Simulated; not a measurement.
**CHGa₂ (sextet): trial inputs and their diagnosis**

5 inputs are run for CHGa₂ (sextet) as typed; the log has to tell whether the result can be used and what must change.

Computed with an electronic-structure code, Gaussian basis. Level: the settings change from run to run.

33 further runs of the same task are left out: 4 for a known fault of the program, 12 that didn't finish, 17 set aside as unsound or not needed. Runs told in other sessions of the task aren't counted.

**1. What is computed**

The geometry is a PBE0/def2-TZVP stationary point (not a proven minimum) of the parent state, kept for this charge and spin. No spin-orbit coupling is included. The filled d shell of Ga may be among the frozen orbitals whatever the setting's name suggests.

4 atoms, charge 0, spin multiplicity 6.

Atoms are counted from 1 here; the program's logs count them from 0.

Bond lengths: Ga1–C2 2.021 Å, C2–Ga3 2.001 Å, Ga3–H4 1.615 Å. Angles: Ga1–C2–Ga3 175.9°, C2–Ga3–H4 115.6°.

Geometry (Å):

```csv
atom,x (Å),y (Å),z (Å)
Ga1,-0.00004,-0.31162,2.68061
C2,0.00008,-0.41416,0.66232
Ga3,-0.00004,-0.37281,-1.33816
H4,0.00000,1.09859,-2.00476
```

**2. Attempt 1**

The input, in.yaml:

```yaml
crystal:
  periodic: [false, false, false]
  atoms:
    - {symbol: Ga, position_ang: [-0.000039, -0.311616, 2.680606]}
    - {symbol: C, position_ang: [0.000076, -0.414160, 0.662323]}
    - {symbol: Ga, position_ang: [-0.000040, -0.372809, -1.338163]}
    - {symbol: H, position_ang: [0.000002, 1.098586, -2.004765]}
basis:
  gaussian: {orbitals: STO-3G}
magnetization: {spin_polarized: false, initial_magnetization: 5}
correlation: {method: fic_mrcisd_q_relaxed, electrons: outside_noble_gas, active_space: {window: {electrons: 5, orbitals: 6}, states: [{multiplicity: 6, weights: [1, 0.5, 1]}]}}
```

The run is started by

```sh
$ dft run in.yaml --threads 1 --pin off --events-out ev --progress --plain --max-ram 2393MiB
```

Standard output:

```text
Functional definition: HF
  name "HF"
  cite "Fock, Z. Phys. 61, 126 (1930) doi:10.1007/BF01340294"
  parent pbe
  exchange = exact_x
  correlation = 0
550 factors; integrals over basis functions are off by at most 3.5e-8 eV
mean field evaluation 1: about -104473.2530 eV, gradient 2.6e1 eV
mean field evaluation 2: about -104473.2887 eV, gradient 2.6e1 eV
mean field evaluation 4: about -104479.8187 eV, gradient 1.1e1 eV
mean field evaluation 8: about -104483.1582 eV, gradient 7.7e0 eV
mean field evaluation 16: about -104486.2978 eV, gradient 3.0e-1 eV
mean field evaluation 32: about -104486.3050 eV, gradient 3.1e-2 eV
mean field evaluation 64: about -104486.3064 eV, gradient 3.8e-2 eV
mean field evaluation 96: about -104485.8245 eV, gradient 4.5e-2 eV
mean field evaluation 128: about -104482.9864 eV, gradient 1.2e1 eV
mean field evaluation 160: about -104486.0570 eV, gradient 1.9e-2 eV
mean field evaluation 192: about -104482.7437 eV, gradient 9.2e0 eV
mean field -104486.30521085 eV, -3839.8008931375 hartree, gradient 1.5e-6 eV, S^2 8.750000; 14 other end points of the search recorded, 0 dependent functions left out
[... 1 line left out ...]
state -104485.92060766 eV, -3839.7867592308 hartree
state -104484.92883636 eV, -3839.7503123078 hartree
state -104482.64173349 eV, -3839.6662628276 hartree
contracted CI cycle   1: correlation 0.00000000 eV, 0.0000000000 hartree, residual 1.03e1 eV
contracted CI cycle   2: correlation -3.02796244 eV, -0.1112755673 hartree, residual 3.05e0 eV
contracted CI cycle   3: correlation -3.39501556 eV, -0.1247645205 hartree, residual 1.00e0 eV
contracted CI cycle   4: correlation -3.44273156 eV, -0.1265180513 hartree, residual 4.34e-1 eV
contracted CI cycle   5: correlation -3.45458696 eV, -0.1269537291 hartree, residual 2.75e-1 eV
contracted CI cycle   6: correlation -3.45898034 eV, -0.1271151828 hartree, residual 1.72e-1 eV
contracted CI cycle   7: correlation -3.46041717 eV, -0.1271679854 hartree, residual 8.62e-2 eV
contracted CI cycle   8: correlation -3.46076947 eV, -0.1271809323 hartree, residual 3.66e-2 eV
contracted CI cycle   9: correlation -3.46083376 eV, -0.1271832950 hartree, residual 1.88e-2 eV
contracted CI cycle  10: correlation -3.46085182 eV, -0.1271839586 hartree, residual 9.00e-3 eV
contracted CI cycle  11: correlation -3.46085620 eV, -0.1271841194 hartree, residual 3.95e-3 eV
contracted CI cycle  12: correlation -3.46085699 eV, -0.1271841487 hartree, residual 1.83e-3 eV
contracted CI cycle  13: correlation -3.46085717 eV, -0.1271841552 hartree, residual 8.88e-4 eV
contracted CI cycle  14: correlation -3.46085721 eV, -0.1271841568 hartree, residual 4.16e-4 eV
state -104485.92060766 eV, -3839.7867592308 hartree; corrected -104489.97213198 eV, -3839.9356500035 hartree
contracted CI cycle   1: correlation 0.00000000 eV, 0.0000000000 hartree, residual 1.02e1 eV
contracted CI cycle   2: correlation -3.15066772 eV, -0.1157849030 hartree, residual 3.13e0 eV
contracted CI cycle   3: correlation -3.54546356 eV, -0.1302933826 hartree, residual 1.17e0 eV
contracted CI cycle   4: correlation -3.61016459 eV, -0.1326711015 hartree, residual 5.54e-1 eV
contracted CI cycle   5: correlation -3.63038488 eV, -0.1334141835 hartree, residual 3.49e-1 eV
contracted CI cycle   6: correlation -3.64039520 eV, -0.1337820561 hartree, residual 2.62e-1 eV
contracted CI cycle   7: correlation -3.64478272 eV, -0.1339432944 hartree, residual 1.69e-1 eV
contracted CI cycle   8: correlation -3.64672697 eV, -0.1340147444 hartree, residual 1.16e-1 eV
contracted CI cycle   9: correlation -3.64750101 eV, -0.1340431899 hartree, residual 7.96e-2 eV
contracted CI cycle  10: correlation -3.64782446 eV, -0.1340550765 hartree, residual 4.22e-2 eV
contracted CI cycle  11: correlation -3.64791893 eV, -0.1340585481 hartree, residual 2.01e-2 eV
contracted CI cycle  12: correlation -3.64794223 eV, -0.1340594043 hartree, residual 9.78e-3 eV
contracted CI cycle  13: correlation -3.64794827 eV, -0.1340596264 hartree, residual 5.66e-3 eV
[... 258 lines left out ...]
contracted CI cycle 253: correlation -2.10730060 eV, -0.0774418685 hartree, residual 5.36e0 eV
contracted CI cycle 254: correlation -2.10728956 eV, -0.0774414630 hartree, residual 5.36e0 eV
contracted CI cycle 255: correlation -2.10729720 eV, -0.0774417437 hartree, residual 5.36e0 eV
contracted CI cycle 256: correlation -2.10728650 eV, -0.0774413504 hartree, residual 5.36e0 eV
contracted CI cycle 257: correlation -2.10729388 eV, -0.0774416218 hartree, residual 5.37e0 eV
contracted CI cycle 258: correlation -2.10728350 eV, -0.0774412402 hartree, residual 5.37e0 eV
contracted CI cycle 259: correlation -2.10729064 eV, -0.0774415027 hartree, residual 5.37e0 eV
contracted CI cycle 260: correlation -2.10728056 eV, -0.0774411322 hartree, residual 5.37e0 eV
contracted CI cycle 261: correlation -2.10728747 eV, -0.0774413862 hartree, residual 5.38e0 eV
contracted CI cycle 262: correlation -2.10727768 eV, -0.0774410266 hartree, residual 5.38e0 eV
contracted CI cycle 263: correlation -2.10728437 eV, -0.0774412723 hartree, residual 5.38e0 eV
contracted CI cycle 264: correlation -2.10727487 eV, -0.0774409231 hartree, residual 5.38e0 eV
contracted CI cycle 265: correlation -2.10728134 eV, -0.0774411610 hartree, residual 5.39e0 eV
contracted CI cycle 266: correlation -2.10727211 eV, -0.0774408217 hartree, residual 5.39e0 eV
contracted CI cycle 267: correlation -2.10727838 eV, -0.0774410521 hartree, residual 5.39e0 eV
contracted CI cycle 268: correlation -2.10726941 eV, -0.0774407224 hartree, residual 5.40e0 eV
contracted CI cycle 269: correlation -2.10727548 eV, -0.0774409456 hartree, residual 5.40e0 eV
contracted CI cycle 270: correlation -2.10726676 eV, -0.0774406251 hartree, residual 5.40e0 eV
contracted CI cycle 271: correlation -2.10727265 eV, -0.0774408414 hartree, residual 5.41e0 eV
contracted CI cycle 272: correlation -2.10726417 eV, -0.0774405297 hartree, residual 5.41e0 eV
contracted CI cycle 273: correlation -2.10726987 eV, -0.0774407395 hartree, residual 5.41e0 eV
contracted CI cycle 274: correlation -2.10726162 eV, -0.0774404363 hartree, residual 5.41e0 eV
contracted CI cycle 275: correlation -2.10726716 eV, -0.0774406397 hartree, residual 5.41e0 eV
contracted CI cycle 276: correlation -2.10725913 eV, -0.0774403447 hartree, residual 5.42e0 eV
contracted CI cycle 277: correlation -2.10726450 eV, -0.0774405420 hartree, residual 5.42e0 eV
contracted CI cycle 278: correlation -2.10725669 eV, -0.0774402549 hartree, residual 5.42e0 eV
contracted CI cycle 279: correlation -2.10726190 eV, -0.0774404463 hartree, residual 5.42e0 eV
contracted CI cycle 280: correlation -2.10725429 eV, -0.0774401669 hartree, residual 5.42e0 eV
contracted CI cycle 281: correlation -2.10725935 eV, -0.0774403527 hartree, residual 5.43e0 eV
contracted CI cycle 282: correlation -2.10725194 eV, -0.0774400806 hartree, residual 5.43e0 eV
contracted CI cycle 283: correlation -2.10725685 eV, -0.0774402609 hartree, residual 5.43e0 eV
contracted CI cycle 284: correlation -2.10724964 eV, -0.0774399960 hartree, residual 5.43e0 eV
contracted CI cycle 285: correlation -2.10725441 eV, -0.0774401711 hartree, residual 5.44e0 eV
contracted CI cycle 286: correlation -2.10724738 eV, -0.0774399130 hartree, residual 5.44e0 eV
contracted CI cycle 287: correlation -2.10725201 eV, -0.0774400831 hartree, residual 5.44e0 eV
contracted CI cycle 288: correlation -2.10724517 eV, -0.0774398316 hartree, residual 5.44e0 eV
contracted CI cycle 289: correlation -2.10724966 eV, -0.0774399968 hartree, residual 5.45e0 eV
contracted CI cycle 290: correlation -2.10724299 eV, -0.0774397517 hartree, residual 5.45e0 eV
contracted CI cycle 291: correlation -2.10724736 eV, -0.0774399123 hartree, residual 5.45e0 eV
contracted CI cycle 292: correlation -2.10724086 eV, -0.0774396733 hartree, residual 5.45e0 eV
contracted CI cycle 293: correlation -2.10724511 eV, -0.0774398294 hartree, residual 5.46e0 eV
contracted CI cycle 294: correlation -2.10723877 eV, -0.0774395964 hartree, residual 5.46e0 eV
contracted CI cycle 295: correlation -2.10724290 eV, -0.0774397482 hartree, residual 5.46e0 eV
contracted CI cycle 296: correlation -2.10723672 eV, -0.0774395210 hartree, residual 5.46e0 eV
contracted CI cycle 297: correlation -2.10724073 eV, -0.0774396685 hartree, residual 5.46e0 eV
contracted CI cycle 298: correlation -2.10723470 eV, -0.0774394469 hartree, residual 5.46e0 eV
contracted CI cycle 299: correlation -2.10723861 eV, -0.0774395904 hartree, residual 5.47e0 eV
contracted CI cycle 300: correlation -2.10723272 eV, -0.0774393742 hartree, residual 5.47e0 eV
state -104482.64173349 eV, -3839.6662628276 hartree; corrected -104484.99874272 eV, -3839.7528813192 hartree
WARN: the results are in doubt because the states' residual is 5.5e0 eV, above 1.9e-3 eV
Total energy: -104487.85818571 eV, -3839.8579639107 hartree
In doubt: the states' residual is 5.5e0 eV, above 1.9e-3 eV
```

It took 31 s on 1 thread of Arm Neoverse V1, shared host.

Diagnosis: The run did not converge.

**3. Attempt 2**

The input, in.yaml:

```yaml
crystal:
  periodic: [false, false, false]
  atoms:
    - {symbol: Ga, position_ang: [-0.000039, -0.311616, 2.680606]}
    - {symbol: C, position_ang: [0.000076, -0.414160, 0.662323]}
    - {symbol: Ga, position_ang: [-0.000040, -0.372809, -1.338163]}
    - {symbol: H, position_ang: [0.000002, 1.098586, -2.004765]}
basis:
  gaussian: {orbitals: STO-3G}
magnetization: {spin_polarized: true, initial_magnetization: 5}
correlation: {method: mp2, electrons: valence}
scf: {lower_state_search: off}
symmetry: c1
```

Same command.

Standard output:

```text
Error: YAML parse error: error: line 13 column 1: unknown field `symmetry`, expected one of crystal, accuracy, basis, kpoints, hamiltonian, magnetization, projection, total_charge, correlation, batch, efield, external_charges, scf, relax, neb, saddle, md, ramp, phonons, dielectric, real_time, elastic, magnetic_configurations, gw, evaluate, workflow, output, checkpoint, execution
  --> <input>:13:1
   |
11 | correlation: {method: mp2, electrons: valence}
12 | scf: {lower_state_search: off}
13 | symmetry: c1
   | ^ unknown field `symmetry`, expected one of crystal, accuracy, basis, kpoints, hamiltonian, magnetization, projection, total_charge, correlation, batch, efield, external_charges, scf, relax, neb, saddle, md, ramp, phonons, dielectric, real_time, elastic, magnetic_configurations, gw, evaluate, workflow, output, checkpoint, execution
```

Wall time 0.03 s (1 thread of Arm Neoverse V1, shared host).

**Diagnosis.** The run was refused. The input holds a key that the program doesn't read here. Fix: remove it or spell it as the reference does.

**4. Attempt 3**

The input, in.yaml:

```yaml
crystal:
  periodic: [false, false, false]
  atoms:
    - {symbol: Ga, position_ang: [-0.000039, -0.311616, 2.680606]}
    - {symbol: C, position_ang: [0.000076, -0.414160, 0.662323]}
    - {symbol: Ga, position_ang: [-0.000040, -0.372809, -1.338163]}
    - {symbol: H, position_ang: [0.000002, 1.098586, -2.004765]}
basis:
  gaussian: {orbitals: cc-pVDZ}
magnetization: {spin_polarized: false, initial_magnetization: 5}
correlation: {method: ccsd_t, electrons: outside_noble_gas}
accuracy: high
nroots: 3
output: {forces: true}
```

The command is unchanged.

Standard output:

```text
Error: YAML parse error: error: line 13 column 1: unknown field `nroots`, expected one of crystal, accuracy, basis, kpoints, hamiltonian, magnetization, projection, total_charge, correlation, batch, efield, external_charges, scf, relax, neb, saddle, md, ramp, phonons, dielectric, real_time, elastic, magnetic_configurations, gw, evaluate, workflow, output, checkpoint, execution
  --> <input>:13:1
   |
11 | correlation: {method: ccsd_t, electrons: outside_noble_gas}
12 | accuracy: high
13 | nroots: 3
   | ^ unknown field `nroots`, expected one of crystal, accuracy, basis, kpoints, hamiltonian, magnetization, projection, total_charge, correlation, batch, efield, external_charges, scf, relax, neb, saddle, md, ramp, phonons, dielectric, real_time, elastic, magnetic_configurations, gw, evaluate, workflow, output, checkpoint, execution
14 | output: {forces: true}
   |
```

It took 0.03 s on 1 thread of Arm Neoverse V1, shared host.

What is wrong: The run was refused. The input holds a key that the program doesn't read here. Cure: remove it or spell it as the reference does.

**5. Attempt 4**

The input, in.yaml:

```yaml
crystal:
  periodic: [false, false, false]
  atoms:
    - {symbol: Ga, position_ang: [-0.000039, -0.311616, 2.680606]}
    - {symbol: C, position_ang: [0.000076, -0.414160, 0.662323]}
    - {symbol: Ga, position_ang: [-0.000040, -0.372809, -1.338163]}
    - {symbol: H, position_ang: [0.000002, 1.098586, -2.004765]}
basis:
  gaussian: {orbitals: cc-pVDZ}
magnetization: {spin_polarized: false, initial_magnetization: 5}
hamiltonian: {xc: r2scan}
correlation: {active_space: {window: {electrons: 7, orbitals: 7}}}
accuracy: high
```

Same command.

Standard output:

```text
Error: invalid value for `correlation.active_space`: it starts from restricted Hartree–Fock orbitals; set hamiltonian.xc: hf without magnetization.spin_polarized
```

It took 0.03 s on 1 thread of Arm Neoverse V1, shared host.

What is wrong: The run was refused. An active space is asked on a functional's orbitals. Cure: start from Hartree-Fock.

**6. Attempt 5**

The input, in.yaml:

```yaml
crystal:
  periodic: [false, false, false]
  atoms:
    - {symbol: Ga, position_ang: [-0.000039, -0.311616, 2.680606]}
    - {symbol: C, position_ang: [0.000076, -0.414160, 0.662323]}
    - {symbol: Ga, position_ang: [-0.000040, -0.372809, -1.338163]}
    - {symbol: H, position_ang: [0.000002, 1.098586, -2.004765]}
basis:
  gaussian: {orbitals: cc-pVDZ}
magnetization: {spin_polarized: false, initial_magnetization: 5}
correlation: {method: fic_mrcisd_q, electrons: outside_noble_gas, active_space: {window: {electrons: 7, orbitals: 7}, places: [1, 2]}}
accuracy: high
```

Same command.

Standard output:

```text
Error: invalid value for `correlation.active_space`: name one of window, places and ras
```

It took 0.03 s on 1 thread of Arm Neoverse V1, shared host.

What is wrong: The run was refused. The active space is defined twice. To mend it, keep one definition.

**7. How the runs ended**

| attempt | level | ended | cause | time |
| --- | --- | --- | --- | --- |
| 1 | MRCISD+Q(relaxed)(5,6)/STO-3G | not converged | see the log | 31 s |
| 2 | MP2 on UHF/STO-3G | refused | the input holds a key that the program doesn't read here | 0.03 s |
| 3 | CCSD(T) on ROHF/cc-pVDZ | refused | the input holds a key that the program doesn't read here | 0.03 s |
| 4 | CASSCF(7,7)/cc-pVDZ | refused | an active space is asked on a functional's orbitals | 0.03 s |
| 5 | MRCISD+Q(7,7)/cc-pVDZ | refused | the active space is defined twice | 0.03 s |

1 not converged, 4 refused.
